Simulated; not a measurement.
# Sc4Zn: a trial structure relaxed, part 4 of 4

The task: take a trial cell of Sc4Zn to zero force and stress.

DFT PBE, scalar-relativistic, plane waves, PAW.

### Step 6. Variant: xc_grid 1, preconditioner resta

input.yaml reads:

```yaml
crystal:
  lattice:
    - [-3.1757827539, 3.1757827539, 3.1757827539]
    - [3.1757827539, -3.1757827539, 3.1757827539]
    - [3.1757827539, 3.1757827539, -3.1757827539]
  atoms:
    - { symbol: Sc, position: [0.0, 0.0, 0.5], spin: 0.28 }
    - { symbol: Sc, position: [0.0, 0.5, 0.0], spin: 0.28 }
    - { symbol: Sc, position: [0.5, 0.0, 0.0], spin: 0.28 }
    - { symbol: Sc, position: [0.5, 0.5, 0.5], spin: 0.28 }
    - { symbol: Zn, position: [0.0, 0.0, 0.0] }
basis:
  ecutwfc: 420
  xc_grid: 1
kpoints:
  mp_grid: { grid: [8, 8, 8] }
hamiltonian:
  xc: pbe
scf:
  occupations: { method: gaussian, width: 0.1 }
  mixing: { preconditioner: resta }
output:
  forces: true
  eigenvalues: true
  stress: true
magnetization:
  spin_polarized: true
```

Command:

```console
dft run input.yaml --threads 1 --pin off --max-ram 2048MiB --backend cpu --events-out ev --progress --plain --runs-dir out
```

Log:

```text
Warning: RAYON_NUM_THREADS=1 ignored (pool sized by the plan → 1); use --threads N
Engine: dft, x86_64-unknown-linux-gnu
Pseudopotentials: kind: paw
Pseudopotential: Sc, paw, valence charge 11, recommended cutoff 420 eV (normal), Sc.paw
Pseudopotential: Zn, paw, valence charge 12, recommended cutoff 420 eV (normal), Zn.paw
Functional definition: PBE
  parameter kappa = 0.804
  parameter beta = 0.06672455060314922
  exchange = pbe_x(kappa = kappa, mu = beta*pi^2/3)
  correlation = pbe_c(beta = beta)
Crystal: 5 atoms, lattice volume = 128.119 Å³
Basis set: ecut = 420 eV, 2491 PW (Γ)
Bands: 35, of which v1, the nominal top of the filled ones, is band 28 counted from 1 (27 counted from 0)
Symmetry: 48 space group operations
Space group: Im-3m (ITA 229), of the structure as read, at distance tolerance 5.0e-5 Å
Magnetic group: BNS 229.140 (UNI 1642), of the structure as read, at distance tolerance 5.0e-5 Å
k-points: 29 of 512
Non-local potential: Sc, projectors of the file, l = 0: 3, l = 1: 2, l = 2: 3, l = 3: 1
Non-local potential: Zn, projectors of the file, l = 0: 2, l = 1: 2, l = 2: 3, l = 3: 1
PAW form: soft (Blöchl's): semilocal exchange-correlation on the pseudo side does not see the compensation charge
PAW one-centre angular grid: Sc, 590 points (default); XC on 64 Gauss nodes
PAW one-centre angular grid: Zn, 590 points (default); XC on 64 Gauss nodes
Initial density: superposition of atomic densities (chi_scale 0.1, normalization cell)
Starting moments: Σ|m| = 1.12 μB on 4 of 5 sites
Initial wavefunctions: pseudopotential atomic-orbital guess
Functional: x = pbe(κ = 0.804, μ = 0.2195149727645171), c = pbe(β = 0.06672455060314922)
SCF iter   1: F=—  HF=-11860.930802 eV  |F-HF|=—  |Δ(HF+E_count)|=         —  Δρ=2.49e-2 (↑2.49e-2 ↓2.17e-2)  dr2=2.21e0  dr2_m=5.13e-2  M=0.453 μB ∫|m|=0.457 μB  β_m=0.30  ethr=3.10e-3  ⟨swp⟩=5.6  Hψ=8269  notcnv=0
Mixer restart at iter 1: flushing history
preconditioner: resta → none: no Penn estimate of ε∞ (the spectrum reads as a metal's), so the residual is mixed unfiltered; type scf.mixing.eps_inf to filter at a value of your own  [metal: Δε(μ)=0.009 eV  Ē_g=4.646 eV  σ=0.100 eV  W_gap=0.05  ℏωp=16.1 eV]
SCF iter   2: F=—  HF=-11860.307601 eV  |F-HF|=—  |Δ(HF+E_count)|=   6.23e-1  Δρ=8.18e-3 (↑8.18e-3 ↓6.71e-3)  dr2=3.01e-1  dr2_m=2.20e-2  M=0.503 μB ∫|m|=0.505 μB  β_m=0.35  ethr=3.10e-3  ⟨swp⟩=2.0  Hψ=3568  notcnv=0  defer=30
SCF iter   3: F=—  HF=-11860.260511 eV  |F-HF|=—  |Δ(HF+E_count)|=   4.71e-2  Δρ=5.72e-3 (↑4.66e-3 ↓5.72e-3)  dr2=1.06e-1  dr2_m=6.15e-3  M=0.553 μB ∫|m|=0.553 μB  β_m=0.35  ethr=5.38e-4  ⟨swp⟩=2.2  Hψ=3580  notcnv=0  defer=30
SCF iter   4: F=—  HF=-11860.305879 eV  |F-HF|=—  |Δ(HF+E_count)|=   4.54e-2  Δρ=2.14e-3 (↑1.74e-3 ↓2.14e-3)  dr2=7.88e-3  dr2_m=1.75e-3  M=0.596 μB ∫|m|=0.596 μB  β_m=0.45  ethr=1.89e-4  ⟨swp⟩=2.0  Hψ=2992  notcnv=0  defer=30
SCF iter   5: F=—  HF=-11860.338111 eV  |F-HF|=—  |Δ(HF+E_count)|=   3.22e-2  Δρ=9.44e-4 (↑9.44e-4 ↓6.76e-4)  dr2=5.16e-4  dr2_m=5.31e-4  M=0.706 μB ∫|m|=0.706 μB  β_m=0.72  ethr=1.41e-5  ⟨swp⟩=2.0  Hψ=3234  notcnv=0  defer=27
SCF iter   6: F=—  HF=-11860.343267 eV  |F-HF|=—  |Δ(HF+E_count)|=   5.16e-3  Δρ=1.21e-3 (↑1.21e-3 ↓1.12e-3)  dr2=1.11e-4  dr2_m=1.56e-3  M=0.872 μB ∫|m|=0.872 μB  β_m=0.72  ethr=9.21e-7  ⟨swp⟩=2.1  Hψ=3519  notcnv=0  defer=27
SCF iter   7: F=—  HF=-11860.345719 eV  |F-HF|=—  |Δ(HF+E_count)|=   2.45e-3  Δρ=1.46e-3 (↑1.46e-3 ↓1.24e-3)  dr2=1.81e-4  dr2_m=2.11e-3  M=1.029 μB ∫|m|=1.029 μB  β_m=0.86  ethr=1.99e-7  ⟨swp⟩=2.4  Hψ=3778  notcnv=0  defer=27
SCF iter   8: F=-11860.350196 eV  HF=-11860.350613 eV  |F-HF|=4.17e-4  |Δ(HF+E_count)|=   4.89e-3  Δρ=1.53e-3 (↑1.11e-3 ↓1.53e-3)  dr2=1.33e-3  dr2_m=1.82e-3  M=1.266 μB ∫|m|=1.266 μB  β_m=0.56  ethr=1.99e-7  ⟨swp⟩=3.0  Hψ=4141  notcnv=0  defer=29
SCF iter   9: F=-11860.356584 eV  HF=-11860.355912 eV  |F-HF|=6.73e-4  |Δ(HF+E_count)|=   5.30e-3  Δρ=1.02e-3 (↑1.02e-3 ↓9.53e-4)  dr2=8.31e-5  dr2_m=1.11e-3  M=1.586 μB ∫|m|=1.586 μB  β_m=0.17  ethr=1.99e-7  ⟨swp⟩=3.0  Hψ=4182  notcnv=0  defer=29
SCF iter  10: F=-11860.359185 eV  HF=-11860.359052 eV  |F-HF|=1.33e-4  |Δ(HF+E_count)|=   3.14e-3  Δρ=1.20e-3 (↑8.79e-4 ↓1.20e-3)  dr2=3.12e-4  dr2_m=1.15e-3  M=2.033 μB ∫|m|=2.033 μB  β_m=0.87  ethr=1.48e-7  ⟨swp⟩=4.6  Hψ=5846  notcnv=0  defer=29
SCF iter  11: F=-11860.359484 eV  HF=-11860.359437 eV  |F-HF|=4.67e-5  |Δ(HF+E_count)|=   3.85e-4  Δρ=4.87e-4 (↑2.57e-4 ↓4.87e-4)  dr2=9.22e-5  dr2_m=1.51e-4  M=1.982 μB ∫|m|=1.983 μB  β_m=0.93  ethr=1.48e-7  ⟨swp⟩=2.2  Hψ=3769  notcnv=0  defer=29
SCF iter  12: F=-11860.359350 eV  HF=-11860.359610 eV  |F-HF|=2.60e-4  |Δ(HF+E_count)|=   1.73e-4  Δρ=2.28e-4 (↑1.77e-4 ↓2.28e-4)  dr2=2.44e-4  dr2_m=6.01e-6  M=1.923 μB ∫|m|=1.923 μB  β_m=0.63  ethr=1.48e-7  ⟨swp⟩=2.4  Hψ=3777  notcnv=0  defer=29
SCF iter  13: F=-11860.359583 eV  HF=-11860.359585 eV  |F-HF|=2.13e-6  |Δ(HF+E_count)|=   2.49e-5  Δρ=5.42e-5 (↑4.18e-5 ↓5.42e-5)  dr2=7.38e-6  dr2_m=1.48e-6  M=1.948 μB ∫|m|=1.949 μB  β_m=0.81  ethr=1.48e-7  ⟨swp⟩=2.0  Hψ=2817  notcnv=0  defer=29
SCF iter  14: F=-11860.359562 eV  HF=-11860.359558 eV  |F-HF|=3.97e-6  |Δ(HF+E_count)|=   2.74e-5  Δρ=1.72e-4 (↑1.44e-4 ↓1.72e-4)  dr2=1.96e-6  dr2_m=2.91e-5  M=1.923 μB ∫|m|=1.923 μB  β_m=0.81  ethr=1.32e-8  ⟨swp⟩=2.7  Hψ=3955  notcnv=0  defer=29
SCF iter  15: F=-11860.359592 eV  HF=-11860.359591 eV  |F-HF|=9.17e-7  |Δ(HF+E_count)|=   3.28e-5  Δρ=7.57e-5 (↑5.75e-5 ↓7.57e-5)  dr2=8.10e-7  dr2_m=5.07e-6  M=1.974 μB ∫|m|=1.974 μB  β_m=0.60  ethr=3.50e-9  ⟨swp⟩=3.1  Hψ=4204  notcnv=0  defer=29
SCF iter  16: F=-11860.359596 eV  HF=-11860.359596 eV  |F-HF|=2.12e-7  |Δ(HF+E_count)|=   4.72e-6  Δρ=3.08e-5 (↑2.36e-5 ↓3.08e-5)  dr2=1.07e-7  dr2_m=8.54e-7  M=1.966 μB ∫|m|=1.967 μB  β_m=0.80  ethr=1.45e-9  ⟨swp⟩=2.4  Hψ=3806  notcnv=0  defer=29
SCF iter  17: F=-11860.359597 eV  HF=-11860.359597 eV  |F-HF|=5.29e-9  |Δ(HF+E_count)|=   1.02e-6  Δρ=5.69e-6 (↑4.22e-6 ↓5.69e-6)  dr2=8.23e-9  dr2_m=2.74e-8  M=1.962 μB ∫|m|=1.963 μB  β_m=0.78  ethr=1.91e-10  ⟨swp⟩=3.0  Hψ=4059  notcnv=0  defer=29
SCF iter  18: F=-11860.359597 eV  HF=-11860.359597 eV  |F-HF|=5.35e-10  |Δ(HF+E_count)|=   4.07e-8  Δρ=6.65e-7 (↑4.39e-7 ↓6.65e-7)  dr2=6.68e-11  dr2_m=3.51e-10  M=1.962 μB ∫|m|=1.962 μB  β_m=0.89  ethr=1.47e-11  ⟨swp⟩=2.9  Hψ=3954  notcnv=0  defer=29
SCF iter  19: F=-11860.359597 eV  HF=-11860.359597 eV  |F-HF|=9.09e-12  |Δ(HF+E_count)|=   1.11e-9  Δρ=1.38e-7 (↑6.20e-8 ↓1.38e-7)  dr2=2.03e-11  dr2_m=7.06e-12  M=1.962 μB ∫|m|=1.962 μB  ethr=1.00e-12  ⟨swp⟩=4.2  Hψ=6513  notcnv=0
SCF 1 converged in 19 iterations: F = -11860.359597 eV  dr2 = 2.03e-11
at 2 of the mixer's solves, the last at iteration 8, it left a direction of its history that read negative out of its fit and stepped the other way along it
the search or the solves at the SCF's close seem to have found levels that the self-consistency loop had missed (the run counts 3). By its estimate they hold under 1e-12 electrons; where the run keeps them, the occupations were computed again with them
SCF converged after 19 iterations
Magnetization: 1.9615 μB (28.9808 up, 27.0192 down)
Absolute magnetization: 1.9619 μB (∫|ρ↑−ρ↓|, with the PAW one-centre terms)
Spin contamination: 0.0272 ħ² per cell (⟨S²⟩ above its minimum at these occupations)
Per-site moments (μB) at R_I (Å): [(0.2881248188781956, 1.1345022734833856), (0.2881248188781958, 1.1345022734833856), (0.2881248188781961, 1.1345022734833856), (0.28812481887819574, 1.1345022734833856), (0.018743742847640774, 1.1345022734833856)]
Free energy (F): -11860.359597 eV
Harris-Foulkes:  -11860.359597 eV  (|F-HF|=9.09e-12)
Internal energy: -11860.312476 eV  (E = F + TS)
E sigma→0 (E₀):  -11860.336036 eV
Entropy (-TS):   -0.047121 eV (-9.424 meV/atom)
Fermi energy:    8.154005 eV
--- Per-component energies (eV) ---
  E_band       = -719.097938
  E_kinetic    = 1172.096223
  E_local      = -5762.826219  (includes V_loc(G=0)·N_el)
  E_nonlocal   = 940.371369
  E_hartree    = 2173.082882
  E_xc         = -554.049720
  E_vxc        = -567.749118  (∫ρ·V_xc dr)
  E_paw        = -5641.677183  (= ΣΔE_a)
  E_vpaw       = -847.155281  (= ΣTr[D̂ρ^β])
  E_aug_tail   = -0.000304  (compensation charges beyond the density's cutoff)
  E_ewald      = -4187.309524
  E_smearing   = -0.047121  (= −TS)
  E_closure    = -0.000000  (closes the sum)
  Σ components = -11860.359597   (vs F -11860.359597, Δ=0.00e0)
--- Forces (eV/Å), atoms counted from 1 ---
  atom   1  Sc     0.00000000     0.00000000    -0.00000000
  atom   2  Sc     0.00000000    -0.00000000    -0.00000000
  atom   3  Sc     0.00000000    -0.00000000     0.00000000
  atom   4  Sc     0.00000000     0.00000000     0.00000000
  atom   5  Zn    -0.00000000     0.00000000    -0.00000000
  max |Σ_I F_I| component: 6.98e-29 eV/Å
--- Stress (GPa, compression-positive) ---
       -0.000411       0.000000      -0.000000
        0.000000      -0.000411       0.000000
        0.000000      -0.000000      -0.000411
  P = ⅓ Tr σ = -0.0004 GPa (-0.004 kbar)
--- Band table (eV; the first three rows and the last of 58) ---
  k-point 0 ↑: bands = ["-41.7900", "-41.7340", "-41.7340", "-41.7340", "-20.5664", "-20.5664", "-20.5664", "-20.5012", "-20.5012", "-20.5012", "-20.2802", "-20.2802", "-20.2638", "-20.2638", "-20.2638", "-20.1395", "0.9286", "0.9286", "0.9286", "1.0204", "1.0204", "1.8428", "5.5300", "6.9774", "6.9774", "7.7376", "7.7376", "8.1294", "8.1294", "8.1294", "8.9537", "8.9537", "8.9537", "10.2963", "10.2963"]
  k-point 1 ↑: bands = ["-41.7878", "-41.7361", "-41.7340", "-41.7340", "-20.5627", "-20.5622", "-20.5553", "-20.4981", "-20.4973", "-20.4905", "-20.2909", "-20.2851", "-20.2736", "-20.2722", "-20.2612", "-20.1477", "0.9305", "0.9353", "0.9424", "1.0239", "1.0246", "1.9598", "5.5653", "6.9841", "6.9897", "7.7463", "7.7626", "7.8936", "7.9505", "8.1642", "8.8695", "8.8774", "8.9288", "9.9374", "10.0596"]
  k-point 2 ↑: bands = ["-41.7817", "-41.7421", "-41.7341", "-41.7341", "-20.5546", "-20.5536", "-20.5239", "-20.4870", "-20.4839", "-20.4606", "-20.3215", "-20.3005", "-20.3000", "-20.2953", "-20.2534", "-20.1693", "0.9350", "0.9492", "0.9764", "1.0327", "1.0347", "2.2932", "5.5634", "6.8139", "6.9881", "7.5090", "7.6296", "7.8654", "7.8948", "8.2320", "8.6633", "8.8804", "8.9595", "9.4946", "9.5459"]
  k-point 28 ↓: bands = ["-41.4990", "-41.4990", "-41.4990", "-41.4459", "-20.3126", "-20.3126", "-20.2438", "-20.2250", "-20.2250", "-20.2250", "-20.0226", "-20.0226", "-20.0226", "-19.9528", "-19.9528", "-19.9528", "1.0463", "1.0463", "1.0463", "1.0827", "1.0827", "4.1569", "5.8172", "5.8172", "5.8172", "7.7511", "7.7511", "7.8469", "7.8469", "7.8469", "8.6795", "8.6795", "8.6795", "9.9549", "9.9549"]
```

It took 27 s on 1 thread of Intel Xeon Platinum 8488C (Sapphire Rapids), shared host; peak memory 0.62 GiB.

```
    run     ending  energy change  pressure (GPa)  gap (eV)  abs. moment (μB)  force (eV/Å)  cycles  time
 step 5  converged              0             0.0      0.00              1.96          0.00       -  63 s
variant  converged   0.0 meV/atom             0.0      0.00              1.96          0.00      19  27 s
```

Changing the numerical grids and mixing leaves the energy as it was (0.0 meV/atom).

### Step 7. Results

This closing draws on all 4 parts. Changes of volume or cell count from the first structure of part 1.

| quantity | value |
| --- | --- |
| symmetry at the end (tolerance 0.05 Å) | space group Im-3m (No. 229) |
| conventional cell | a = 6.352 Å, b = 6.352 Å, c = 6.352 Å, α = 90.00°, β = 90.00°, γ = 90.00° |
| volume | 25.62 Å³/atom |
| energy over the elements | +0.39 eV/atom |
| gap on the mesh | none (metal) |
| total moment | 1.96 μB/cell |

**Reading.** The space group Im-3m (No. 229) is kept, and the volume per atom grows by 41.8 % from the first guess. The formation energy is positive, so the separate elements lie lower. No finished test with a distortion of lower symmetry is shown, so the end may be a saddle point. Other magnetic orders were not searched.
